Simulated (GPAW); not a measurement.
Crystal: HfMoC2.

```
CELL_PARAMETERS angstrom
3.19142 0.00000 0.00000
0.00000 3.19142 0.00000
0.00000 0.00000 4.48516
ATOMIC_POSITIONS crystal
Hf 0.00000 0.00000 0.00000
Mo 0.50000 0.50000 0.50000
C 0.50000 0.50000 0.00000
C 0.00000 0.00000 0.50000
```

The cell comes from a database or a generator and needn't be the stable form of this composition.

* Program: GPAW 26.7.0
* Task: relaxation of cell and atoms
* Functional: PBEsol
* Potentials or basis: PAW data sets generated in the run's folder for this functional
* Cutoff: 800 eV
* Basis: pw
* k mesh: 6 × 6 × 4
* Occupations: fermi-dirac, width 0.05 eV
* Spin: no spin polarisation

At the start: pressure -7.2 GPa; volume 11.42 Å³/atom.

Q: Where does the relaxation end?

A: Over 6 steps the energy falls by 7.3 meV/atom and the volume is 11.14 Å³/atom (-2.5 %); space group P4/mmm (No. 123, to 0.05 Å).

Step by step:
```
step  energy change (eV)  largest force (eV/Å)  pressure (GPa)  volume (Å³)
   1              0.0000                0.0000           -7.25        45.68
   2             -0.0108                0.0000           -5.76        45.43
   3             -0.0283                0.0000            0.44        44.46
   4             -0.0285                0.0000            0.20        44.49
   5             -0.0289                0.0000           -0.13        44.54
   6             -0.0290                0.0000           -0.12        44.54
```

Final structure:
```
Hf Mo C
1.0
     3.15566    0.00000    0.00000
     0.00000    3.15566    0.00000
     0.00000    0.00000    4.47286
Hf Mo C
1 1 2
Direct
  0.00000 0.00000 0.00000
  0.50000 0.50000 0.50000
  0.50000 0.50000 0.00000
  0.00000 0.00000 0.50000
```

Caveat: the real-space grid changes only in steps as the cell moves.

Cost: the PBEsol cell relaxation behind this (4 atoms in its input) needed 3.2 min (wall time) on one thread of Arm Neoverse V2. The host was shared with other jobs.
